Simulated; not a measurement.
**MgAl2Si2 under changes of volume**

One of the cells (19.290 Å³/atom); the others are scaled copies at fixed shape and fractional positions:

```
Si Al Mg
1.0
     4.08338    0.00000    0.00000
    -2.04169    3.53631    0.00000
     0.00000    0.00000    6.67946
Si Al Mg
2 2 1
Direct
  0.66667 0.33333 0.75633
  0.33333 0.66667 0.24366
  0.66667 0.33333 0.36530
  0.33333 0.66667 0.63470
  0.00000 0.00000 0.00000
```

The cell comes from a database or a generator and needn't be the stable form of this composition.

| Item | Value |
| --- | --- |
| Program | unnamed code |
| Functional | PBEsol |
| Potentials or basis | built-in PAW |
| Cutoff | 420 eV (not typed: the program's choice for these potentials) |
| k mesh | 8 × 8 × 4 |
| Occupations | fermi-dirac, width 0.05 eV |
| Spin | no spin polarisation |

```tsv
volume (Å³/atom)	energy over the lowest point (meV/atom)	pressure (GPa)	largest force (eV/Å)
18.133	8.04	3.5	0.331
18.519	1.92	1.7	0.229
18.905	0.00	0.0	0.135
19.290	1.85	-1.5	0.049
19.676	7.10	-2.8	0.037
20.062	15.41	-4.0	0.103
20.448	?	?	?
```

Question: What does the run at 20.448 Å³/atom give?

Answer: Energy over the lowest point 26.47 meV/atom; pressure -5.1 GPa; largest force 0.170 eV/Å.

Worked out: A Birch-Murnaghan fit of order 3 (a polynomial in V^(-2/3)) to the other rows has its minimum at 18.90 Å³/atom with B0 = V·E''(V) = 77 GPa and B' = 4.2 at fixed shape and positions, which overstates the stiffness. It gives 26.48 meV/atom at 20.448 Å³/atom, against the run's 26.47, and -dE/dV = -5.1 GPa, against -5.1.

Energies are extrapolated to zero smearing.

Caveats: the PAW data sets come from PBE, with cores solved anew for the run's functional, which leaves a small shift of forces and pressure.

Time and hardware: 7 timed runs behind this (PBEsol single point; inputs of 5 atoms) took 2.3 to 3 s of wall time each (median 2.9 s), on one thread of Intel Xeon at 2.3 GHz. Launch command: `dft run input.yaml --threads 1 --pin off --max-ram 3584MiB --backend cpu --events-out ev --progress --plain --runs-dir out`. The hosts were shared with other jobs. The program was a development build.
